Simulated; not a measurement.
# Ca2CuO3: magnetic states, part 2 of 3

Aim: for Ca2CuO3, compare magnetic states; the runs are relaxing the atoms and single point.

DFT PBE+U, scalar-relativistic, plane waves, PAW, and further levels as typed in the inputs. Earlier steps stand in the parts before.

## (5) Single point: PBE0-type hybrid with exact-exchange share 0.35, moments +−, mesh 5×3×3

It takes the final geometry of step 2.

input.yaml: that of step 4 with these lines changed.

```diff
@@ -11,3 +11,3 @@
     - { symbol: Cu, position: [0.0, 0.25, 0.0], spin: 1.0 }
-    - { symbol: Cu, position: [0.0, 0.75, 0.0], spin: 1.0 }
+    - { symbol: Cu, position: [0.0, 0.75, 0.0], spin: -1.0 }
     - { symbol: O, position: [0.8374208523, 0.1686658854, 0.3251537481] }
@@ -20,4 +20,2 @@
   spin_polarized: true
-  initial_magnetization: 2
-  spin_locking: { lock_magnetization: hard }
 scf:
@@ -28,6 +26,9 @@
   populations: true
+  write_density: true
+  write_potential: true
+  elf: true
+  volumetric_format: npy
 hamiltonian:
-  hubbard: { sites: [{ species: Cu, l: d, u_eff: 8.0 }] }
-  xc: pbe
+  xc: { exchange: pbe, correlation: pbe, exx: { coeff: 0.35 } }
 kpoints:
-  mp_grid: { grid: [8, 4, 4] }
+  mp_grid: { grid: [5, 3, 3] }
```

Launch:

```console
$ dft run input.yaml --threads 16 --pin off --max-ram 32768MiB --backend cpu --events-out ev --progress --plain --runs-dir out
```

The log of the run:

```text
Warning: the atoms were moved onto the symmetric positions of the space group found under crystal.symmetry.tolerance 1.0e-5 (fractional; no operation is sought that the atoms, as they stand in a round, miss by more than twice it, and no atom is moved by as much as it), and the run uses the moved positions. Before a round's move an operation carried an atom to 1.48e-5 Å from where it should land, the largest such distance. Atom 6 (counting from 0) moved farthest, by 7.42e-6 Å; the longest move in fractions of the cell, of whichever atom, is 0.22 of the tolerance, in 1 round. To run the atoms as typed, lower crystal.symmetry.tolerance until the operations that they miss are no longer found, or set crystal.symmetry.detect: false (a key that needs symmetry detection or time reversal refuses this as the deck is read). The positions used, in the order of the run's atom list: position: [0.6502073892, 0.0750782777, 0.6995852216]; position: [0.6502073892, 0.5750782777, 0.6995852216]; position: [0.3497926108, 0.4249217223, 0.3004147784]; position: [0.3497926108, 0.9249217223, 0.3004147784]; position: [0.0, 0.25, 0.0]; position: [0.0, 0.75, 0.0]; position: [0.83742312595, 0.1686658854, 0.3251537481]; position: [0.83742312595, 0.6686658854, 0.3251537481]; position: [0.16257687405000001, 0.3313341146, 0.6748462519]; position: [0.16257687405000001, 0.8313341146, 0.6748462519]; position: [0.0, 0.0, 0.0]; position: [0.0, 0.5, 0.0];
Warning: crystal.symmetry: narrowed to the stabiliser of the k-point mesh — unitary ops 4 → 2; excluded 2 operations that carry a point of the 5×3×3 mesh (shift [0, 0, 0]) off the mesh (the run samples exactly the mesh kpoints.mp_grid names, as under crystal.symmetry.detect: false, and its converged state has the mesh's symmetry, not the crystal's; ε∞, the Born charges and the force constants of a linear response (`dielectric:` by the response, `phonons.method: dfpt`) are averaged over those of the crystal's operations that the state keeps within a tolerance, where `mesh_tensors`, `unaveraged_element` or `gamma_mean_max_change_ev_ang2` stands beside them; a row that `dielectric.field_direction` solves alone is averaged likewise, with nothing beside; a Γ-centred mesh of equal divisions is mapped onto itself by every operation and keeps the whole group, as does a half-shifted one under kpoints.further_shifts: images)
Warning: output.stress: scf.convergence.dr2_threshold = 1e-7 eV (the SCF's general default) is looser than the 1.2e-9 eV advised for a printed stress (1e-10 eV for each atom of the cell: 12). What an SCF threshold leaves in a stress goes as its square root, and in the free energy as the threshold itself, and one threshold admits the most on a small cell: of the crystals measured, under no hybrid functional and no lock of the moments, on runs that ended without the residual-converged pass, on stresses that held no estimate of that error, the worst erred by over 100 MPa in a component at 1e-7 eV an atom and by under 5 at 1e-10. Set scf.convergence.dr2_threshold to 1.2e-9 eV or tighter. The threshold is an SCF's pass mark: one that does not reach it within its budget of iterations ends unconverged, or closes short of it on a stop that the run arms, and scf.convergence.dr2_threshold's page says what that costs each kind of run
Warning: output.stress: scf.exx.energy_threshold = 1e-6 eV is looser than the 1.2e-7 eV advised for a stress under a hybrid functional (1e-8 eV for each atom of the cell: 12). Every SCF of the exchange loop can meet its threshold on dr2 while the loop round them stops early: no threshold on dr2 bounds what that leaves in the stress. Set scf.exx.energy_threshold to 1.2e-7 eV or tighter. The threshold is the loop's pass mark: a loop that does not reach it within its budget of cycles ends unconverged, and scf.exx.energy_threshold's page has the law
Warning: RAYON_NUM_THREADS=16 ignored (pool sized by the plan → 16); use --threads N
[... 5 set-up lines as earlier in the session ...]
Functional definition: unnamed
  parameter a_1 = 0.35
  exchange = (1 - a_1)*pbe_x + a_1*exact_x
  correlation = pbe_c
Crystal: 12 atoms, lattice volume = 150.634 Å³
Basis set: ecut = 420 eV, 2939 PW (Γ), exchange–correlation on 48×108×90 points (8 copies of the dense FFT grid, shifted against one another)
Bands: 70, of which v1, the nominal top of the filled ones, is band 57 counted from 1 (56 counted from 0)
[... 1 set-up line as earlier in the session ...]
k-points: 23 of 45
[... 4 set-up lines as earlier in the session ...]
PAW frozen core: Ca, regenerated for the run's functional, and the local potential with it (the file was generated under x = pbe(κ = 0.804, μ = 0.2195149727645171), c = pbe(β = 0.06672455060314922))
PAW frozen core: Cu, regenerated for the run's functional, and the local potential with it (the file was generated under x = pbe(κ = 0.804, μ = 0.2195149727645171), c = pbe(β = 0.06672455060314922))
PAW frozen core: O, regenerated for the run's functional, and the local potential with it (the file was generated under x = pbe(κ = 0.804, μ = 0.2195149727645171), c = pbe(β = 0.06672455060314922))
[... 3 set-up lines as earlier in the session ...]
Initial density: superposition of atomic densities (chi_scale 0.1, normalization cell, long waves kept (reshape's long-wave potential 0.04 eV rms))
Starting moments: Σ|m| = 2 μB on 2 of 12 sites
[... 1 set-up line as earlier in the session ...]
Functional: x = pbe(κ = 0.804, μ = 0.2195149727645171), c = pbe(β = 0.06672455060314922), warm-up for x = 0.65 pbe(κ = 0.804, μ = 0.2195149727645171) + 0.35 exact, c = pbe(β = 0.06672455060314922)
the translation (0, 0.5, 0) carries every atom to within crystal.symmetry.tolerance of an atom of its element with the starting moment reversed, but both spin channels are solved: under a hybrid functional one channel is solved only on norm-conserving pseudopotentials (hamiltonian.pseudopotentials.kind)
iter 1 solved again at ethr=3.28e-2 eV; its pass at ethr=1.00e-1 eV (dr2=3.74e1 eV) is discarded
SCF iter   1: F=—  HF=-23939.415578 eV  |F-HF|=—  |Δ(HF+E_count)|=         —  Δρ=7.76e-2 (↑7.76e-2 ↓7.75e-2)  dr2=3.78e1  dr2_m=7.82e-1  M=-0.005 μB ∫|m|=1.299 μB  β_m=0.30  ethr=3.28e-2  ⟨swp⟩=2.5  Hψ=17447  notcnv=0
preconditioner: auto → Kerker (q_TF=auto, 2.604 Å⁻¹)  [metal: Δε(μ)=0.007 eV  Ē_g=13.400 eV  σ=0.020 eV  W_gap=0.18  n_scr=48 (ndim 8)  ℏωp=28.7 eV  f_vac=0.000  D(μ)=12.17/eV (n_scr^D=122)]
spin=Collinear: Kerker preconditioning applied to the charge; magnetization (m = ρ↑ − ρ↓) channel mixes plain (no charge-response kernel on spin).
SCF iter   2: F=—  HF=-23935.775019 eV  |F-HF|=—  |Δ(HF+E_count)|=    3.64e0  Δρ=3.97e-2 (↑3.94e-2 ↓3.97e-2)  dr2=7.47e0  dr2_m=1.04e0  M=0.000 μB ∫|m|=0.997 μB  β_m=0.30  ethr=3.28e-2  ⟨swp⟩=3.7  Hψ=6734  notcnv=0
preconditioner: auto → none  [insulator: Δε(μ)=0.709 eV  Ē_g=14.034 eV  σ=0.020 eV  W_gap=1.00  n_scr=48 (ndim 8)  ℏωp=28.7 eV  f_vac=0.000  D(μ)=0.00/eV (n_scr^D=0)]
SCF iter   3: F=—  HF=-23934.035273 eV  |F-HF|=—  |Δ(HF+E_count)|=    1.74e0  Δρ=2.59e-2 (↑2.59e-2 ↓2.53e-2)  dr2=3.23e0  dr2_m=2.68e-1  M=0.000 μB ∫|m|=1.215 μB  β_m=0.30  ethr=6.56e-3  ⟨swp⟩=6.8  Hψ=9373  notcnv=0  defer=11
SCF iter   4: F=—  HF=-23933.523659 eV  |F-HF|=—  |Δ(HF+E_count)|=   5.12e-1  Δρ=1.97e-2 (↑1.51e-2 ↓1.97e-2)  dr2=4.14e-1  dr2_m=3.23e-1  M=0.000 μB ∫|m|=1.052 μB  β_m=0.30  ethr=2.84e-3  ⟨swp⟩=4.2  Hψ=6864  notcnv=0  defer=1
SCF iter   5: F=—  HF=-23933.588720 eV  |F-HF|=—  |Δ(HF+E_count)|=   6.51e-2  Δρ=3.06e-2 (↑3.06e-2 ↓6.46e-3)  dr2=1.52e0  dr2_m=3.11e-1  M=0.000 μB ∫|m|=0.885 μB  β_m=0.30  ethr=3.63e-4  ⟨swp⟩=7.7  Hψ=9702  notcnv=0  defer=28
SCF iter   6: F=—  HF=-23933.518959 eV  |F-HF|=—  |Δ(HF+E_count)|=   6.98e-2  Δρ=1.45e-2 (↑7.11e-3 ↓1.45e-2)  dr2=1.53e-1  dr2_m=1.32e-1  M=0.000 μB ∫|m|=0.942 μB  β_m=0.30  ethr=3.63e-4  ⟨swp⟩=4.1  Hψ=7243  notcnv=0  defer=20
SCF iter   7: F=—  HF=-23933.547852 eV  |F-HF|=—  |Δ(HF+E_count)|=   2.89e-2  Δρ=7.89e-3 (↑7.62e-3 ↓7.89e-3)  dr2=2.04e-2  dr2_m=7.54e-2  M=0.000 μB ∫|m|=0.931 μB  β_m=0.30  ethr=1.34e-4  ⟨swp⟩=4.0  Hψ=7263  notcnv=0  defer=16
SCF iter   8: F=—  HF=-23933.560013 eV  |F-HF|=—  |Δ(HF+E_count)|=   1.22e-2  Δρ=6.33e-3 (↑6.22e-3 ↓6.33e-3)  dr2=1.94e-2  dr2_m=4.89e-2  M=0.000 μB ∫|m|=0.906 μB  β_m=0.30  ethr=1.79e-5  ⟨swp⟩=5.9  Hψ=7931  notcnv=0  defer=108
Mixer restart at iter 8: flushing history
spin-set hold released at iteration 8 (site moments contracting): the magnetisation degrees of freedom join the quasi-Newton model from the next iteration; the mixer history was flushed
[... 6 lines left out ...]
eigensolver tolerance schedule: the retry pair's looser diagonalisation over-reported the residual by 0.11 of it (diagonalisation noise at 0.12 of the residual, at the tolerance the schedule requests for it); recorded, not acted on — ethr = c·dr2/N_el stays at c = 1.0e-1
[... 4 lines left out ...]
SCF 1 stopped early in 17 iterations: F = -23933.566696 eV  dr2 = 1.31e-5
Initial density: handed on by an earlier stage of this run
Starting moments: Σ|m| = 2 μB on 2 of 12 sites; this step starts from the density that it was given
Initial wavefunctions: those handed on with the density
Functional: x = 0.65 pbe(κ = 0.804, μ = 0.2195149727645171) + 0.35 exact, c = pbe(β = 0.06672455060314922)
Frozen-core exchange: fock
[... 1 line left out ...]
preconditioner: auto → none  [insulator: Δε(μ)=2.440 eV  Ē_g=19.335 eV  σ=0.020 eV  W_gap=1.00  n_scr=48 (ndim 8)  ℏωp=28.7 eV  f_vac=0.003  D(μ)=0.00/eV (n_scr^D=0)]
[... 6 lines left out ...]
SCF 2 stopped early in 7 iterations: F = -23936.705634 eV  dr2 = 3.59e-4
  Residual-converged pass: ⟨swp⟩=3.0  Hψ=8031  notcnv=0  max |occ|·‖R‖ = 6.5e-6 eV (tolerance 6.7e-6 eV)  dr2=3.59e-4  dr2_m=7.15e-5  dr2_onsite=2.88e-4  max |Δocc| = 0.0e0
hybrid outer 1: dexx = +2.833e0 eV, tail = 1.12e-2 eV
Frozen-core exchange: fock
[... 1 line left out ...]
preconditioner: auto → none  [insulator: Δε(μ)=5.610 eV  Ē_g=19.497 eV  σ=0.020 eV  W_gap=1.00  n_scr=48 (ndim 8)  ℏωp=28.7 eV  f_vac=0.008  D(μ)=0.00/eV (n_scr^D=0)]
[... 7 lines left out ...]
SCF 3 stopped early in 8 iterations: F = -23936.698566 eV  dr2 = 3.25e-7
  Residual-converged pass: ⟨swp⟩=2.6  Hψ=5957  notcnv=0  max |occ|·‖R‖ = 6.6e-6 eV (tolerance 6.7e-6 eV)  dr2=3.25e-7  dr2_m=3.45e-8  dr2_onsite=1.65e-7  max |Δocc| = 0.0e0
hybrid outer 2: dexx = +9.917e-4 eV, tail = 2.69e-5 eV, Δε = 4.41e-2 eV (about 3.65e-3 eV left of the loop's levels), ΔF = 2.27e-2 eV/Å (tail 1.21e-2)
Frozen-core exchange: fock
[... 1 line left out ...]
preconditioner: auto → none  [insulator: Δε(μ)=5.609 eV  Ē_g=19.496 eV  σ=0.020 eV  W_gap=1.00  n_scr=48 (ndim 8)  ℏωp=28.7 eV  f_vac=0.008  D(μ)=0.00/eV (n_scr^D=0)]
SCF iter   2: F=—  HF=-23936.698510 eV  |F-HF|=—  |Δ(HF+E_count)|=   2.31e-6  Δρ=3.08e-5 (↑2.89e-5 ↓3.08e-5)  dr2=9.06e-7  dr2_m=9.83e-7  M=0.000 μB ∫|m|=2.177 μB  β_m=0.30  ethr=5.07e-10  ⟨swp⟩=4.7  Hψ=9276  notcnv=0
SCF iter   3: F=—  HF=-23936.698510 eV  |F-HF|=—  |Δ(HF+E_count)|=   3.88e-7  Δρ=2.78e-5 (↑2.66e-5 ↓2.78e-5)  dr2=4.99e-7  dr2_m=8.34e-7  M=0.000 μB ∫|m|=2.177 μB  β_m=0.65  ethr=5.07e-10  ⟨swp⟩=4.7  Hψ=6769  notcnv=0  defer=23
SCF iter   4: F=—  HF=-23936.698511 eV  |F-HF|=—  |Δ(HF+E_count)|=   2.67e-7  Δρ=1.06e-5 (↑4.98e-6 ↓1.06e-5)  dr2=1.94e-7  dr2_m=5.01e-8  M=0.000 μB ∫|m|=2.177 μB  β_m=0.60  ethr=3.60e-10  ⟨swp⟩=4.8  Hψ=7858  notcnv=0  defer=11
SCF iter   5: F=—  HF=-23936.698511 eV  |F-HF|=—  |Δ(HF+E_count)|=   1.77e-8  Δρ=3.38e-6 (↑3.38e-6 ↓2.48e-6)  dr2=2.96e-8  dr2_m=3.96e-9  M=0.000 μB ∫|m|=2.178 μB  β_m=0.63  ethr=1.41e-10  ⟨swp⟩=5.0  Hψ=7866  notcnv=0  defer=12
SCF iter   6: F=—  HF=-23936.698511 eV  |F-HF|=—  |Δ(HF+E_count)|=   8.31e-9  Δρ=1.49e-6 (↑1.12e-6 ↓1.49e-6)  dr2=5.87e-9  dr2_m=9.81e-10  M=0.000 μB ∫|m|=2.178 μB  β_m=0.79  ethr=1.94e-11  ⟨swp⟩=5.3  Hψ=8965  notcnv=0  defer=22
SCF iter   7: F=—  HF=-23936.698511 eV  |F-HF|=—  |Δ(HF+E_count)|=   1.13e-8  Δρ=1.40e-6 (↑1.40e-6 ↓1.03e-6)  dr2=7.24e-9  dr2_m=2.42e-10  M=0.000 μB ∫|m|=2.178 μB  β_m=0.72  ethr=5.38e-12 (applied; sched 2.69e-12)  ⟨swp⟩=5.1  Hψ=9216  notcnv=0  defer=16
SCF iter   8: F=—  HF=-23936.698511 eV  |F-HF|=—  |Δ(HF+E_count)|=   2.02e-9  Δρ=7.30e-7 (↑7.30e-7 ↓4.27e-7)  dr2=1.71e-9  dr2_m=2.04e-10  M=0.000 μB ∫|m|=2.178 μB  β_m=0.78  ethr=4.82e-12 (applied; sched 2.69e-12)  ⟨swp⟩=5.2  Hψ=8269  notcnv=0  defer=33
SCF iter   9: F=—  HF=-23936.698511 eV  |F-HF|=—  |Δ(HF+E_count)|=   1.88e-9  Δρ=4.26e-7 (↑3.77e-7 ↓4.26e-7)  dr2=6.21e-10  dr2_m=6.55e-11  M=0.000 μB ∫|m|=2.178 μB  β_m=0.81  ethr=3.86e-12 (applied; sched 1.00e-12)  ⟨swp⟩=4.0  Hψ=6775  notcnv=0
SCF iter  10: F=—  HF=-23936.698511 eV  |F-HF|=—  |Δ(HF+E_count)|=  8.55e-10  Δρ=2.98e-7 (↑2.98e-7 ↓2.34e-7)  dr2=2.25e-10  dr2_m=4.86e-11  M=0.000 μB ∫|m|=2.178 μB  β_m=0.83  ethr=3.50e-12 (applied; sched 1.00e-12)  ⟨swp⟩=3.3  Hψ=6144  notcnv=0
SCF iter  11: F=-23936.698511 eV  HF=-23936.698511 eV  |F-HF|=3.64e-11  |Δ(HF+E_count)|=  2.80e-10  Δρ=1.15e-7 (↑1.15e-7 ↓8.17e-8)  dr2=5.79e-11  dr2_m=6.97e-12  M=0.000 μB ∫|m|=2.178 μB  ethr=3.32e-12 (applied; sched 1.00e-12)  ⟨swp⟩=3.1  Hψ=5909  notcnv=0
SCF 4 converged in 11 iterations: F = -23936.698511 eV  dr2 = 5.79e-11
  Residual-converged pass: ⟨swp⟩=3.0  Hψ=7127  notcnv=0  max |occ|·‖R‖ = 2.5e-7 eV (tolerance 2.7e-7 eV)  dr2=6.60e-11  dr2_m=9.24e-12  dr2_onsite=1.64e-11  max |Δocc| = 0.0e0
hybrid outer 3: dexx = +6.935e-6 eV, tail = 7.60e-8 eV, Δε = 5.40e-3 eV (about 6.27e-4 eV left of the loop's levels), ΔF = 5.77e-4 eV/Å (tail 5.57e-4)
this state was not tested for a lower state beside it, because the functional holds exact exchange (a hybrid, or Hartree-Fock), whose exchange loop this test does not read (fock_operator); the stability check (scf.self_checks: high) cannot read this state: a pseudopotential is PAW: the check reads norm-conserving sets alone
hybrid SCF converged: 3 outer / 26 inner (+17 warm-up), last move |dexx| = 6.94e-6 eV, tail = 7.60e-8 eV
Magnetization: 0.0000 μB (57.0000 up, 57.0000 down)
Absolute magnetization: 2.1541 μB (∫|ρ↑−ρ↓|, with the PAW one-centre terms)
Spin contamination: 0.9464 ħ² per cell (⟨S²⟩ above its minimum at these occupations)
Per-site moments (μB) at R_I (Å): [(0.0026290554805126483, 0.9489591285173871), (-0.002629068895641033, 0.9489591285173871), (0.0026290554805124995, 0.9489591285173871), (-0.002629068895640953, 0.9489591285173871), (0.7094606732586625, 0.7750875), (-0.7094607950009564, 0.7750874999999998), (0.08121855717171138, 0.8240696713530435), (-0.08121846157138778, 0.8240696713530435), (0.08121855717171135, 0.8240696713530434), (-0.08121846157138791, 0.8240696713530434), (3.0498974987127795e-8, 0.7750874999999998), (3.0498975031462896e-8, 0.7750875)]
Free energy (F): -23936.698511 eV
Frozen-core exchange: fock
Harris-Foulkes:  -23936.698511 eV  (|F-HF|=3.64e-11)
Internal energy: -23936.698511 eV  (E = F + TS)
E sigma→0 (E₀):  -23936.698511 eV
Fermi energy:    9.901871 eV
--- Per-component energies (eV) ---
  E_band       = -1801.636313
  E_kinetic    = 2773.376878
  E_local      = -15508.813520  (includes V_loc(G=0)·N_el)
  E_nonlocal   = 1313.863511
  E_hartree    = 6482.322456
  E_xc         = -800.008194
  E_vxc        = -1011.683955  (∫ρ·V_xc dr)
  E_exx        = -697.532888  (= α·E_x^exact, valence–valence)
  E_paw        = -7389.158669  (= ΣΔE_a)
  E_vpaw       = -937.973195  (= ΣTr[D̂ρ^β])
  E_aug_tail   = 0.014994  (compensation charges beyond the density's cutoff)
  E_ewald      = -10109.093841
  E_core_change = -1.669235  (= ΣΔE_core)
  E_smearing   = -0.000000  (= −TS)
  E_closure    = -0.000003  (closes the sum)
  Σ components = -23936.698511   (vs F -23936.698511, Δ=0.00e0)
--- Forces (eV/Å), atoms counted from 1 ---
  atom   1  Ca    -0.00001900     0.00065342    -0.26624637
  atom   2  Ca    -0.00001890     0.00065062    -0.26624426
  atom   3  Ca     0.00001900    -0.00065342     0.26624637
  atom   4  Ca     0.00001890    -0.00065062     0.26624426
  atom   5  Cu     0.00000000     0.00000000     0.00000000
  atom   6  Cu     0.00000000     0.00000000     0.00000000
  atom   7  O     -0.00000569     0.00168824    -0.56161242
  atom   8  O     -0.00000530     0.00168952    -0.56161882
  atom   9  O      0.00000569    -0.00168824     0.56161242
  atom  10  O      0.00000530    -0.00168952     0.56161882
  atom  11  O      0.00000003    -0.00000405    -0.00000080
  atom  12  O     -0.00000003     0.00000405     0.00000080
  max |Σ_I F_I| component: 1.11e-16 eV/Å
--- Stress (GPa, compression-positive) ---
       -1.208411       0.000247       0.000585
        0.000247      -1.959368       0.007780
        0.000585       0.007781      -3.315393
  P = ⅓ Tr σ = -2.1611 GPa (-21.611 kbar)
--- Band table (eV; the first three rows and the last of 46) ---
  k-point 0 ↑: bands = ["-114.2200", "-112.8271", "-69.8503", "-69.7101", "-68.5460", "-68.0653", "-67.7569", "-67.7046", "-34.7556", "-34.7173", "-34.7087", "-34.6950", "-14.5640", "-14.5168", "-14.4508", "-13.9982", "-13.7546", "-13.7279", "-13.6627", "-13.6131", "-13.5395", "-13.4911", "-13.4783", "-13.4716", "-12.4029", "-11.6330", "-10.8604", "-10.6683", "-10.2918", "-10.1614", "-0.2778", "1.0204", "1.4594", "1.9784", "2.1610", "2.4051", "2.5165", "2.8980", "3.0351", "3.1368", "3.2491", "3.5257", "3.7109", "4.2236", "4.6848", "4.9352", "5.0759", "5.7813", "5.8290", "6.1307", "6.1679", "6.3033", "6.3537", "6.3589", "6.4852", "6.5281", "6.6296", "12.8478", "13.1841", "14.9892", "15.5102", "16.4620", "16.5046"]
[... 3 lines left out ...]
  guard bands above this table: 7 of the run's 70 bands. The solve was not asked for them (output.publish_guard_bands: true or output.eigenvalues: true publishes all)
--- Löwdin populations: 12 sites ---
  site symbol       q [e]    m [muB]
     0     Ca      8.3286     0.0012
     1     Ca      8.3286    -0.0012
     2     Ca      8.3286     0.0012
     3     Ca      8.3286    -0.0012
     4     Cu     17.8405     0.6150
     5     Cu     17.8405    -0.6150
     6      O      7.2984     0.0974
     7      O      7.2984    -0.0974
     8      O      7.2984     0.0974
     9      O      7.2984    -0.0974
    10      O      7.2385     0.0000
    11      O      7.2385     0.0000
  spilling = 0.011702 (of n_electrons = 114.000000)
```

Run time: 90 s. Hardware: 16 threads of Intel Xeon Platinum 8488C (Sapphire Rapids), shared host; peak memory 4.8 GiB.

By site:

```tsv
atom	moment in the atom's sphere (μB)	Löwdin electrons
Ca1	0.00	8.33
Ca2	0.00	8.33
Ca3	0.00	8.33
Ca4	0.00	8.33
Cu5	0.71	17.84
Cu6	-0.71	17.84
O7	0.08	7.30
O8	-0.08	7.30
O9	0.08	7.30
O10	-0.08	7.30
O11	0.00	7.24
O12	0.00	7.24
```

The Löwdin counts miss 1.33 of the 114 electrons, which the atomic orbitals do not span, so they are no charges.

Density in a lattice plane of the grid's cell (edges 7.52 and 6.63 Å, at 0.000 of the third edge), which holds Cu and O.

Values in e/Å³, 10 rows by 12 columns:
```
 1.64  0.93  0.39  2.90  1.34  0.39  1.64  0.93  0.39  2.90  1.34  0.39
 0.13  0.14  0.15  0.55  0.66  0.19  0.13  0.14  0.15  0.55  0.66  0.19
 0.13  0.15  0.16  0.96  2.66  0.63  0.13  0.15  0.16  0.96  2.66  0.63
 0.12  0.13  0.11  0.26  0.76  0.43  0.12  0.13  0.11  0.26  0.76  0.43
 0.07  0.09  0.09  0.07  0.09  0.09  0.07  0.09  0.09  0.07  0.09  0.09
 0.12  0.43  0.76  0.26  0.11  0.13  0.12  0.43  0.76  0.26  0.11  0.13
 0.13  0.63  2.66  0.96  0.16  0.15  0.13  0.63  2.66  0.96  0.16  0.15
 0.13  0.19  0.66  0.55  0.15  0.14  0.13  0.19  0.66  0.55  0.15  0.14
 1.64  0.39  1.34  2.90  0.39  0.93  1.64  0.39  1.34  2.90  0.39  0.93
 7.52  1.91  3.89 63.53  3.89  1.91  7.52  1.91  3.89 63.53  3.89  1.91
```
Columns run along the first of these edges and rows up along the second, over one cell in 12 and 10 even steps from the bottom left corner. Atoms in the plane (fractional): Cu at (0.25, 0.00), Cu at (0.75, 0.00), O at (0.00, 0.00), O at (0.50, 0.00).

ELF in the same plane.

Ten even steps from '0' (0.03) to '9' (0.92):
```
788413652168788413652168
897301111026897301111026
343101232101343101232101
000014788630000014788630
000015888872000015888872
001003898983001003898983
001001588884001001588884
000000146652000000146652
000000000000000000000000
025664100000025664100000
048888510010048888510010
038989830010038989830010
027888851000027888851000
003688741000003688741000
310123210134310123210134
862011110379862011110379
786125631488786125631488
158217971285158217971285
```
Columns run along the first of these edges and rows up along the second, over one cell in 24 and 18 even steps from the bottom left corner. Atoms in the plane (fractional): Cu at (0.25, 0.00), Cu at (0.75, 0.00), O at (0.00, 0.00), O at (0.50, 0.00).

Both are smooth fields of the valence electrons: close to the nuclei they are not physical.

Spin density (up less down) in a lattice plane of the grid's cell (edges 7.52 and 6.63 Å, at 0.000 of the third edge), which holds Cu and O.

Values in e/Å³, 10 rows by 12 columns:
```
-0.02  0.01 -0.01  0.26  0.02 -0.01  0.02 -0.01  0.01 -0.26 -0.02  0.01
 0.00  0.00  0.00  0.00  0.00  0.00  0.00  0.00  0.00  0.00  0.00  0.00
 0.00  0.00  0.00  0.01  0.03  0.00  0.00  0.00  0.00 -0.01 -0.03  0.00
 0.00  0.00  0.00  0.00  0.00  0.00  0.00  0.00  0.00  0.00  0.00  0.00
 0.00  0.00  0.00  0.00  0.00  0.00  0.00  0.00  0.00  0.00  0.00  0.00
 0.00  0.00  0.00  0.00  0.00  0.00  0.00  0.00  0.00  0.00  0.00  0.00
 0.00  0.00  0.03  0.01  0.00  0.00  0.00  0.00 -0.03 -0.01  0.00  0.00
 0.00  0.00  0.00  0.00  0.00  0.00  0.00  0.00  0.00  0.00  0.00  0.00
 0.02 -0.01  0.02  0.26 -0.01  0.01 -0.02  0.01 -0.02 -0.26  0.01 -0.01
 0.00 -0.01  0.52  3.15  0.52 -0.01  0.00  0.01 -0.52 -3.15 -0.52  0.01
```
Columns run along the first of these edges and rows up along the second, over one cell in 12 and 10 even steps from the bottom left corner. Atoms in the plane (fractional): Cu at (0.25, 0.00), Cu at (0.75, 0.00), O at (0.00, 0.00), O at (0.50, 0.00).

The highest ELF values outside the cores: 0.85 in the shell around O, 0.7 Å from O.

[end of part 2 of 3]
